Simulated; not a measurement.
# F₂H₂NSV: a spread of methods and bases

How do the results and run time of F₂H₂NSV respond when the settings are drawn wide?

Program: an electronic-structure code, Gaussian basis. Level of theory: the settings change from run to run. These are calculated values, not measurements.

## (1) The molecule

An earlier PBE0-D4 in a triple-zeta def2 set relaxation fixed the geometry.

SMILES `[NH2][V]([F])([F])=[S]`, 7 atoms, charge 0, spin multiplicity 1.

Atoms are counted from 1 here; the program's logs count them from 0.

Bond lengths: N1–V2 1.795 Å, N1–H6 1.008 Å, N1–H7 1.014 Å, V2–F3 1.727 Å, V2–F4 1.727 Å, V2–S5 1.990 Å. Angles: V2–N1–H6 128.4°, V2–N1–H7 119.0°, H6–N1–H7 112.6°, N1–V2–F3 109.6°, N1–V2–F4 109.6°, N1–V2–S5 105.0°, F3–V2–F4 108.8°, F3–V2–S5 111.9°, F4–V2–S5 111.9°.

## (2) r2SCAN50/cc-pVTZ-DK

Set apart from the defaults: charge -1, multiplicity 2, a point charge of 0.50 e beside it.

in.yaml reads:

```yaml
crystal:
  periodic: [false, false, false]
  atoms:
    - {symbol: N, position_ang: [-0.554045, 0.850399, 0.401226]}
    - {symbol: V, position_ang: [0.328252, -0.571297, -0.248416]}
    - {symbol: F, position_ang: [0.628837, -1.698850, 1.025189]}
    - {symbol: F, position_ang: [-0.629287, -1.343522, -1.461092]}
    - {symbol: S, position_ang: [2.016949, 0.167839, -0.997303]}
    - {symbol: H, position_ang: [-0.271819, 1.817593, 0.396556]}
    - {symbol: H, position_ang: [-1.457787, 0.709637, 0.838340]}
basis:
  gaussian: {orbitals: cc-pVTZ-DK, point_charges: [{charge: 0.50, position_ang: [6.723, -0.446, -0.839]}]}
total_charge: -1
magnetization: {spin_polarized: true, initial_magnetization: 1}
hamiltonian: {xc: {name: r2SCAN50}}
output: {forces: true}
```

On the command line:

```
dft run in.yaml --threads 4 --pin off --events-out ev --progress --plain --max-ram 10444MiB
```

Standard output, shortened:

```text
Functional definition: r2SCAN50
  name "r2SCAN50"
  cite "Bursch, Neugebauer, Ehlert & Grimme, J. Chem. Phys. 156, 134105 (2022) doi:10.1063/5.0086040"
  cite "Furness, Kaplan, Ning, Perdew & Sun, J. Phys. Chem. Lett. 11, 8208 (2020) doi:10.1021/acs.jpclett.0c02405"
  cite "Furness, Kaplan, Ning, Perdew & Sun, J. Phys. Chem. Lett. 11, 9248 (2020) doi:10.1021/acs.jpclett.0c03077"
  parent r2scan
[...]
1677 factors; their error is unknown
[...]
mean field -43660.44714880 eV, -1604.4918386043 hartree, gradient 1.3e-6 eV, S^2 0.768021; 4 other end points of the search recorded, 0 dependent functions left out
[...]
reference -43660.44717129 eV, -1604.4918394308 hartree; 34, 33 occupied and 186, 187 virtual orbitals, 1677 factors
Total energy: -43660.44717129 eV, -1604.4918394308 hartree
Relativity: scalar
Atom 0 at    -0.554045     0.850399     0.401226 Å, force    -1.259445     0.825889     0.777989 eV/Å
Atom 1 at     0.328252    -0.571297    -0.248416 Å, force    -1.036851    -0.186202     0.435195 eV/Å
Atom 2 at     0.628837    -1.698850     1.025189 Å, force     0.237216    -0.898371     1.245948 eV/Å
Atom 3 at    -0.629287    -1.343522    -1.461092 Å, force    -0.910354    -0.544394    -1.033020 eV/Å
Atom 4 at     2.016949     0.167839    -0.997303 Å, force     2.925663     0.995293    -1.228654 eV/Å
Atom 5 at    -0.271819     1.817593     0.396556 Å, force    -0.151784    -0.562541    -0.012500 eV/Å
Atom 6 at    -1.457787     0.709637     0.838340 Å, force     0.458001     0.355759    -0.186360 eV/Å
Dipole moment:    -0.885685     0.195480     0.424535 e Å
```

It took 1.8 min on 4 threads of Arm Neoverse N1, shared host; peak memory 1.4 GiB.

Largest force 3.326 eV/Å, ⟨S²⟩ 0.768.

## (3) wPBEh/cc-pVTZ

Set apart from the defaults: charge -1, multiplicity 2, atoms shaken by 0.03 Å.

in.yaml reads:

```yaml
crystal:
  periodic: [false, false, false]
  atoms:
    - {symbol: N, position_ang: [-0.588595, 0.863797, 0.415286]}
    - {symbol: V, position_ang: [0.315770, -0.580244, -0.271494]}
    - {symbol: F, position_ang: [0.649520, -1.738031, 1.025876]}
    - {symbol: F, position_ang: [-0.629064, -1.292887, -1.447481]}
    - {symbol: S, position_ang: [2.027840, 0.198260, -1.003555]}
    - {symbol: H, position_ang: [-0.279168, 1.788577, 0.390381]}
    - {symbol: H, position_ang: [-1.431095, 0.708948, 0.829282]}
basis:
  gaussian: {orbitals: cc-pVTZ}
total_charge: -1
magnetization: {spin_polarized: true, initial_magnetization: 1}
hamiltonian: {xc: {name: wPBEh}}
output: {forces: true}
```

Same command.

Standard output, shortened:

```text
Functional definition: wPBEh
  name "wPBEh"
  cite "Heyd, Scuseria & Ernzerhof, J. Chem. Phys. 118, 8207 (2003) doi:10.1063/1.1564060"
  cite "Krukau, Vydrov, Izmaylov & Scuseria, J. Chem. Phys. 125, 224106 (2006) doi:10.1063/1.2404663"
  cite "Heyd & Scuseria, J. Chem. Phys. 120, 7274 (2004) doi:10.1063/1.1668634"
  cite "Ernzerhof & Perdew, J. Chem. Phys. 109, 3313 (1998) doi:10.1063/1.476928"
  cite "Perdew, Burke & Ernzerhof, Phys. Rev. Lett. 77, 3865 (1996) doi:10.1103/PhysRevLett.77.3865"
  parent pbe
[...]
1454 factors; their error is unknown
101 factors; integrals over basis functions are off by at most 8.9e-7 eV
[...]
mean field -43474.78781471 eV, -1597.6689839210 hartree, gradient 1.2e-5 eV, S^2 0.761608; 6 other end points of the search recorded, 0 dependent functions left out
[...]
reference -43474.78788862 eV, -1597.6689866373 hartree; 34, 33 occupied and 186, 187 virtual orbitals, 1454 factors
Total energy: -43474.78788862 eV, -1597.6689866373 hartree
Atom 0 at    -0.588595     0.863797     0.415286 Å, force     1.778844    -1.018894    -1.107576 eV/Å
Atom 1 at     0.315770    -0.580244    -0.271494 Å, force     0.880482     1.028065     2.743712 eV/Å
Atom 2 at     0.649520    -1.738031     1.025876 Å, force     0.110818    -0.568805     0.798066 eV/Å
Atom 3 at    -0.629064    -1.292887    -1.447481 Å, force    -2.402584    -1.641360    -2.965290 eV/Å
Atom 4 at     2.027840     0.198260    -1.003555 Å, force     2.113732     0.833245    -0.973536 eV/Å
Atom 5 at    -0.279168     1.788577     0.390381 Å, force     0.331134     1.421154    -0.006759 eV/Å
Atom 6 at    -1.431095     0.708948     0.829282 Å, force    -2.812426    -0.053404     1.511383 eV/Å
Dipole moment:    -0.751268     0.107576     0.281357 e Å
```

Wall time 46 s (4 threads of Arm Neoverse N1, shared host); peak memory 1.3 GiB.

Largest force 4.154 eV/Å, ⟨S²⟩ 0.762.

## (4) PBE/def2-TZVP

Set apart from the defaults: multiplicity 3, density fitting with def2-universal-jkfit.

in.yaml reads:

```yaml
crystal:
  periodic: [false, false, false]
  atoms:
    - {symbol: N, position_ang: [-0.554045, 0.850399, 0.401226]}
    - {symbol: V, position_ang: [0.328252, -0.571297, -0.248416]}
    - {symbol: F, position_ang: [0.628837, -1.698850, 1.025189]}
    - {symbol: F, position_ang: [-0.629287, -1.343522, -1.461092]}
    - {symbol: S, position_ang: [2.016949, 0.167839, -0.997303]}
    - {symbol: H, position_ang: [-0.271819, 1.817593, 0.396556]}
    - {symbol: H, position_ang: [-1.457787, 0.709637, 0.838340]}
basis:
  gaussian: {orbitals: def2-TZVP, fitting: {mean_field: def2-universal-jkfit}}
magnetization: {spin_polarized: true, initial_magnetization: 2}
hamiltonian: {xc: {name: PBE}}
output: {forces: true}
```

Launched as before.

Standard output, shortened:

```text
Functional definition: PBE
  name "PBE"
  cite "Perdew, Burke & Ernzerhof, Phys. Rev. Lett. 77, 3865 (1996) doi:10.1103/PhysRevLett.77.3865"
  parent pbe
[...]
659 factors; integrals over basis functions are off by at most 1.6e0 eV
[...]
mean field -43468.48932632 eV, -1597.4375187421 hartree, gradient 6.2e-6 eV, S^2 2.007296; 10 other end points of the search recorded, 0 dependent functions left out
[...]
reference -43468.48936963 eV, -1597.4375203337 hartree; 34, 32 occupied and 153, 155 virtual orbitals, 659 factors
Total energy: -43468.48936963 eV, -1597.4375203337 hartree
Atom 0 at    -0.554045     0.850399     0.401226 Å, force    -0.089419     0.192319     0.181909 eV/Å
Atom 1 at     0.328252    -0.571297    -0.248416 Å, force    -4.550511    -2.458162     1.893216 eV/Å
Atom 2 at     0.628837    -1.698850     1.025189 Å, force     0.373994    -0.565879     0.969384 eV/Å
Atom 3 at    -0.629287    -1.343522    -1.461092 Å, force    -0.471033    -0.182815    -1.085653 eV/Å
Atom 4 at     2.016949     0.167839    -0.997303 Å, force     5.037613     2.282246    -2.164091 eV/Å
Atom 5 at    -0.271819     1.817593     0.396556 Å, force    -0.028363     0.624361    -0.208057 eV/Å
Atom 6 at    -1.457787     0.709637     0.838340 Å, force    -0.272282     0.107929     0.413292 eV/Å
Dipole moment:    -0.149293     0.533052     0.117201 e Å
```

It took 41 s on 4 threads of Arm Neoverse N1, shared host.

Largest force 5.939 eV/Å, dipole 2.72 D, ⟨S²⟩ 2.007.

## (5) revPBE/def2-mTZVPP

Set apart from the defaults: charge -1, multiplicity 2, D3(BJ) dispersion, the search for lower states set to light.

Changes to in.yaml since step 4:

```diff
@@ -11,5 +11,6 @@
 basis:
-  gaussian: {orbitals: def2-TZVP, fitting: {mean_field: def2-universal-jkfit}}
-magnetization: {spin_polarized: true, initial_magnetization: 2}
-hamiltonian: {xc: {name: PBE}}
-output: {forces: true}
+  gaussian: {orbitals: def2-mTZVPP}
+total_charge: -1
+magnetization: {spin_polarized: true, initial_magnetization: 1}
+hamiltonian: {xc: {name: revPBE}, dispersion: d3bj}
+scf: {lower_state_search: light}
```

Same command.

Standard output:

```text
Functional definition: revPBE
  name "revPBE"
  cite "Zhang & Yang, Phys. Rev. Lett. 80, 890 (1998) doi:10.1103/PhysRevLett.80.890"
  cite "Perdew, Burke & Ernzerhof, Phys. Rev. Lett. 77, 3865 (1996) doi:10.1103/PhysRevLett.77.3865"
  parameter kappa = 1.245
  parameter beta = 0.06672455060314922
  exchange = pbe_x(kappa = kappa, mu = beta*pi^2/3)
  correlation = pbe_c(beta = beta)
1180 factors; their error is unknown
mean field evaluation 1: about -43475.0432 eV, gradient 4.1e1 eV
mean field evaluation 2: about -43256.5296 eV, gradient 2.8e2 eV
mean field evaluation 4: about -43463.7809 eV, gradient 8.0e1 eV
mean field evaluation 8: about -43482.1663 eV, gradient 1.1e-1 eV
mean field evaluation 16: about -43480.4468 eV, gradient 5.3e0 eV
mean field evaluation 32: about -43481.2616 eV, gradient 2.6e0 eV
mean field -43482.16649929 eV, -1597.9401455780 hartree, gradient 2.1e-5 eV, S^2 0.757306; 6 other end points of the search recorded, 0 dependent functions left out
reference -43482.16654132 eV, -1597.9401471226 hartree; 34, 33 occupied and 108, 109 virtual orbitals, 1180 factors
Total energy: -43482.54285841 eV, -1597.9539765204 hartree
```

Run time: 12 s. Hardware: 4 threads of Arm Neoverse N1, shared host.

⟨S²⟩ 0.757.

## (6) RPBE/def2-TZVP

Set apart from the defaults: atoms shaken by 0.15 Å, relativity set to scalar, high accuracy, the search for lower states set to full.

in.yaml reads:

```yaml
crystal:
  periodic: [false, false, false]
  atoms:
    - {symbol: N, position_ang: [-0.600844, 0.846637, 0.269001]}
    - {symbol: V, position_ang: [0.478493, -0.684648, -0.196248]}
    - {symbol: F, position_ang: [0.605796, -1.694206, 1.247904]}
    - {symbol: F, position_ang: [-0.796534, -1.171375, -1.570885]}
    - {symbol: S, position_ang: [1.913745, 0.400706, -1.093778]}
    - {symbol: H, position_ang: [-0.267821, 1.970157, 0.499562]}
    - {symbol: H, position_ang: [-1.404926, 0.826390, 0.979066]}
basis:
  gaussian: {orbitals: def2-TZVP}
hamiltonian: {xc: {name: RPBE}, pseudopotentials: {relativity: scalar}}
accuracy: high
scf: {lower_state_search: full}
```

Same command.

Standard output, shortened:

```text
Functional definition: RPBE
  name "RPBE"
  cite "Hammer, Hansen & Nørskov, Phys. Rev. B 59, 7413 (1999) doi:10.1103/PhysRevB.59.7413"
  cite "Perdew, Burke & Ernzerhof, Phys. Rev. Lett. 77, 3865 (1996) doi:10.1103/PhysRevLett.77.3865"
[...]
3311 factors; integrals over basis functions are off by at most 3.2e-8 eV
[...]
mean field -43636.49922292 eV, -1603.6117685607 hartree, gradient 5.8e-8 eV, S^2 0.000000; 4 other end points of the search recorded, 0 dependent functions left out
reference -43636.49922781 eV, -1603.6117687404 hartree; 33, 33 occupied and 154, 154 virtual orbitals, 3311 factors
Total energy: -43636.49922781 eV, -1603.6117687404 hartree
Relativity: scalar
```

It took 20 s on 4 threads of Arm Neoverse N1, shared host; peak memory 0.87 GiB.

## (7) SVWN5/def2-mTZVP

This run has atoms shaken by 0.15 Å, a grid of angular degree 11.

in.yaml reads:

```yaml
crystal:
  periodic: [false, false, false]
  atoms:
    - {symbol: N, position_ang: [-0.540756, 1.038345, 0.369068]}
    - {symbol: V, position_ang: [0.524287, -0.457916, -0.476871]}
    - {symbol: F, position_ang: [0.492292, -1.568002, 1.179617]}
    - {symbol: F, position_ang: [-0.365083, -1.391799, -1.433848]}
    - {symbol: S, position_ang: [2.118511, 0.156315, -0.903673]}
    - {symbol: H, position_ang: [-0.163246, 1.717717, 0.757873]}
    - {symbol: H, position_ang: [-1.183200, 0.733501, 0.846129]}
basis:
  gaussian: {orbitals: def2-mTZVP, final_grid: {core_spheres: 5, valence_spheres: 4, degree: 11}}
hamiltonian: {xc: {name: SVWN5}}
```

Same command.

Standard output:

```text
Functional definition: SVWN5
  name "SVWN5"
  cite "Dirac, Proc. Camb. Phil. Soc. 26, 376 (1930) doi:10.1017/S0305004100016108"
  cite "Slater, Phys. Rev. 81, 385 (1951) doi:10.1103/PhysRev.81.385"
  cite "Vosko, Wilk & Nusair, Can. J. Phys. 58, 1200 (1980) doi:10.1139/p80-159"
  exchange = slater_x
  correlation = vwn5_c
1096 factors; their error is unknown
mean field evaluation 1: about -43323.5212 eV, gradient 9.8e1 eV
mean field evaluation 2: about -43132.4176 eV, gradient 3.0e2 eV
mean field evaluation 4: about -43239.6044 eV, gradient 2.8e2 eV
mean field evaluation 8: about -43342.4905 eV, gradient 5.0e-1 eV
mean field -43342.49121709 eV, -1592.8071736323 hartree, gradient 4.7e-5 eV, S^2 0.000000; 0 other end points of the search recorded, 0 dependent functions left out
reference -43342.49125270 eV, -1592.8071749410 hartree; 33, 33 occupied and 85, 85 virtual orbitals, 1096 factors
Total energy: -43342.49125270 eV, -1592.8071749410 hartree
```

It took 0.85 s on 4 threads of Arm Neoverse N1, shared host.

## (8) SVWN5/cc-pVTZ

Options: a grid of angular degree 47, a point charge of 2.00 e beside it.

in.yaml reads:

```yaml
crystal:
  periodic: [false, false, false]
  atoms:
    - {symbol: N, position_ang: [-0.554045, 0.850399, 0.401226]}
    - {symbol: V, position_ang: [0.328252, -0.571297, -0.248416]}
    - {symbol: F, position_ang: [0.628837, -1.698850, 1.025189]}
    - {symbol: F, position_ang: [-0.629287, -1.343522, -1.461092]}
    - {symbol: S, position_ang: [2.016949, 0.167839, -0.997303]}
    - {symbol: H, position_ang: [-0.271819, 1.817593, 0.396556]}
    - {symbol: H, position_ang: [-1.457787, 0.709637, 0.838340]}
basis:
  gaussian: {orbitals: cc-pVTZ, final_grid: {core_spheres: 20, valence_spheres: 16, degree: 47}, point_charges: [{charge: 2.00, position_ang: [5.197, 0.637, 0.287]}]}
hamiltonian: {xc: {name: SVWN5}}
output: {forces: true}
```

Launched as before.

Standard output, shortened:

```text
Functional definition: SVWN5
  name "SVWN5"
  cite "Dirac, Proc. Camb. Phil. Soc. 26, 376 (1930) doi:10.1017/S0305004100016108"
  cite "Slater, Phys. Rev. 81, 385 (1951) doi:10.1103/PhysRev.81.385"
  cite "Vosko, Wilk & Nusair, Can. J. Phys. 58, 1200 (1980) doi:10.1139/p80-159"
[...]
1353 factors; their error is unknown
[...]
mean field -43349.56314180 eV, -1593.0670620718 hartree, gradient 1.3e-5 eV, S^2 0.000000; 0 other end points of the search recorded, 0 dependent functions left out
[...]
reference -43349.56321296 eV, -1593.0670646871 hartree; 33, 33 occupied and 187, 187 virtual orbitals, 1353 factors
Total energy: -43349.56321296 eV, -1593.0670646871 hartree
Atom 0 at    -0.554045     0.850399     0.401226 Å, force     0.762839    -0.943264    -0.367460 eV/Å
Atom 1 at     0.328252    -0.571297    -0.248416 Å, force    -2.233692    -1.314098     0.673748 eV/Å
Atom 2 at     0.628837    -1.698850     1.025189 Å, force    -0.078960     0.594457    -0.523961 eV/Å
Atom 3 at    -0.629287    -1.343522    -1.461092 Å, force     0.677797     0.562613     0.737729 eV/Å
Atom 4 at     2.016949     0.167839    -0.997303 Å, force     2.682054     0.885735    -0.173981 eV/Å
Atom 5 at    -0.271819     1.817593     0.396556 Å, force     0.124654     0.636352    -0.058844 eV/Å
Atom 6 at    -1.457787     0.709637     0.838340 Å, force    -0.654031    -0.152173     0.233655 eV/Å
Dipole moment:    -1.522487     0.296169     0.302208 e Å
```

Run time: 4.6 s. Hardware: 4 threads of Arm Neoverse N1, shared host.

Largest force 2.830 eV/Å, dipole 7.59 D.

## (9) B3LYP/x2c-TZVPPall

Options: a grid of angular degree 47, D3(BJ) with three-body dispersion, high accuracy.

Changes to in.yaml since step 8:

```diff
@@ -11,4 +11,5 @@
 basis:
-  gaussian: {orbitals: cc-pVTZ, final_grid: {core_spheres: 20, valence_spheres: 16, degree: 47}, point_charges: [{charge: 2.00, position_ang: [5.197, 0.637, 0.287]}]}
-hamiltonian: {xc: {name: SVWN5}}
+  gaussian: {orbitals: x2c-TZVPPall, final_grid: {core_spheres: 20, valence_spheres: 16, degree: 47}}
+hamiltonian: {xc: {name: B3LYP}, dispersion: d3bjatm}
+accuracy: high
 output: {forces: true}
```

Same command.

Standard output, shortened:

```text
Functional definition: B3LYP
  name "B3LYP"
  cite "Stephens, Devlin, Chabalowski & Frisch, J. Phys. Chem. 98, 11623 (1994) doi:10.1021/j100096a001"
  cite "Becke, Phys. Rev. A 38, 3098 (1988) doi:10.1103/PhysRevA.38.3098"
  cite "Lee, Yang & Parr, Phys. Rev. B 37, 785 (1988) doi:10.1103/PhysRevB.37.785"
  cite "Vosko, Wilk & Nusair, Can. J. Phys. 58, 1200 (1980) doi:10.1139/p80-159"
[...]
3906 factors; integrals over basis functions are off by at most 1.4e-8 eV
[...]
mean field -43668.03568085 eV, -1604.7707120136 hartree, gradient 2.4e-8 eV, S^2 0.000000; 0 other end points of the search recorded, 0 dependent functions left out
[...]
reference -43668.03572281 eV, -1604.7707135557 hartree; 33, 33 occupied and 194, 194 virtual orbitals, 3906 factors
Total energy: -43668.33806084 eV, -1604.7818242731 hartree
Relativity: scalar
Atom 0 at    -0.554045     0.850399     0.401226 Å, force    -0.179924     0.267564     0.129162 eV/Å
Atom 1 at     0.328252    -0.571297    -0.248416 Å, force    -0.034039    -0.000739     0.017160 eV/Å
Atom 2 at     0.628837    -1.698850     1.025189 Å, force     0.070557    -0.267911     0.293325 eV/Å
Atom 3 at    -0.629287    -1.343522    -1.461092 Å, force    -0.220653    -0.185668    -0.282201 eV/Å
Atom 4 at     2.016949     0.167839    -0.997303 Å, force     0.397809     0.148282    -0.180121 eV/Å
Atom 5 at    -0.271819     1.817593     0.396556 Å, force    -0.025880     0.012054     0.014871 eV/Å
Atom 6 at    -1.457787     0.709637     0.838340 Å, force    -0.007870     0.026418     0.007804 eV/Å
Dipole moment:    -0.304469     0.547360     0.232247 e Å
```

It took 30 s on 4 threads of Arm Neoverse N1, shared host; peak memory 1.5 GiB.

Largest force 0.461 eV/Å, dipole 3.21 D.

## (10) LC-wPBE/def2-TZVPP

Changes to in.yaml since step 9:

```diff
@@ -11,5 +11,4 @@
 basis:
-  gaussian: {orbitals: x2c-TZVPPall, final_grid: {core_spheres: 20, valence_spheres: 16, degree: 47}}
-hamiltonian: {xc: {name: B3LYP}, dispersion: d3bjatm}
-accuracy: high
+  gaussian: {orbitals: def2-TZVPP}
+hamiltonian: {xc: {name: LC-wPBE}}
 output: {forces: true}
```

The command is unchanged.

Standard output, shortened:

```text
Functional definition: LC-wPBE
  name "LC-wPBE"
  cite "Vydrov & Scuseria, J. Chem. Phys. 125, 234109 (2006) doi:10.1063/1.2409292"
  cite "Heyd & Scuseria, J. Chem. Phys. 120, 7274 (2004) doi:10.1063/1.1668634"
  cite "Ernzerhof & Perdew, J. Chem. Phys. 109, 3313 (1998) doi:10.1063/1.476928"
  cite "Perdew, Burke & Ernzerhof, Phys. Rev. Lett. 77, 3865 (1996) doi:10.1103/PhysRevLett.77.3865"
  parent pbe
[...]
1309 factors; their error is unknown
334 factors; integrals over basis functions are off by at most 5.2e-5 eV
[...]
mean field -43474.81578234 eV, -1597.6700117125 hartree, gradient 7.6e-5 eV, S^2 0.000000; 0 other end points of the search recorded, 0 dependent functions left out
[...]
reference -43474.81578235 eV, -1597.6700117128 hartree; 33, 33 occupied and 194, 194 virtual orbitals, 1309 factors
Total energy: -43474.81578235 eV, -1597.6700117128 hartree
Atom 0 at    -0.554045     0.850399     0.401226 Å, force     0.021709    -0.125415    -0.029062 eV/Å
Atom 1 at     0.328252    -0.571297    -0.248416 Å, force     0.632866     0.458771    -0.254627 eV/Å
Atom 2 at     0.628837    -1.698850     1.025189 Å, force    -0.021862     0.038084    -0.036332 eV/Å
Atom 3 at    -0.629287    -1.343522    -1.461092 Å, force     0.020038     0.026248     0.046436 eV/Å
Atom 4 at     2.016949     0.167839    -0.997303 Å, force    -0.732995    -0.323276     0.324699 eV/Å
Atom 5 at    -0.271819     1.817593     0.396556 Å, force     0.006926    -0.063448    -0.012506 eV/Å
Atom 6 at    -1.457787     0.709637     0.838340 Å, force     0.073318    -0.010963    -0.038609 eV/Å
Dipole moment:    -0.324091     0.538646     0.240929 e Å
```

It took 6.5 s on 4 threads of Arm Neoverse N1, shared host.

Largest force 0.864 eV/Å, dipole 3.23 D.

## (11) The runs in one table

```tsv
level	charge	multiplicity	geometry	functions	energy (eV)	time
r2SCAN50/cc-pVTZ-DK	-1	2	relaxed, point charge	220	-43660.447	1.8 min
wPBEh/cc-pVTZ	-1	2	shaken	220	-43474.788	46 s
PBE/def2-TZVP	0	3	relaxed	187	-43468.489	41 s
revPBE/def2-mTZVPP	-1	2	relaxed	142	-43482.543	12 s
RPBE/def2-TZVP	0	1	shaken	187	-43636.499	20 s
SVWN5/def2-mTZVP	0	1	shaken	118	-43342.491	0.85 s
SVWN5/cc-pVTZ	0	1	relaxed, point charge	220	-43349.563	4.6 s
B3LYP/x2c-TZVPPall	0	1	relaxed	227	-43668.338	30 s
LC-wPBE/def2-TZVPP	0	1	relaxed	227	-43474.816	6.5 s
```

## (12) What came out

| quantity | value |
| --- | --- |
| runs | 9 |
| quickest | SVWN5/def2-mTZVP, 0.85 s |
| slowest | r2SCAN50/cc-pVTZ-DK, 1.8 min |
| spread of total energies, same state and geometry | 193.5 eV |
| dipole, same state and geometry | 3.21 to 3.23 D |

**Reading.** r2SCAN50/cc-pVTZ-DK took 125 times as long as SVWN5/def2-mTZVP. The jobs differ in tasks and options as well as level. Total energies at one charge and spin differ by 194 eV between levels, so only differences within one level mean anything. Some of these runs are scalar-relativistic and others not, which shifts the totals of all-electron atoms past neon by several eV an atom and more; core potentials, where a basis has them, take the core out of the total altogether. At the PBE0-D4/def2-TZVP geometry and in the same state, the sound runs without point charges leave forces up to 0.86 eV/Å (LC-wPBE/def2-TZVPP).
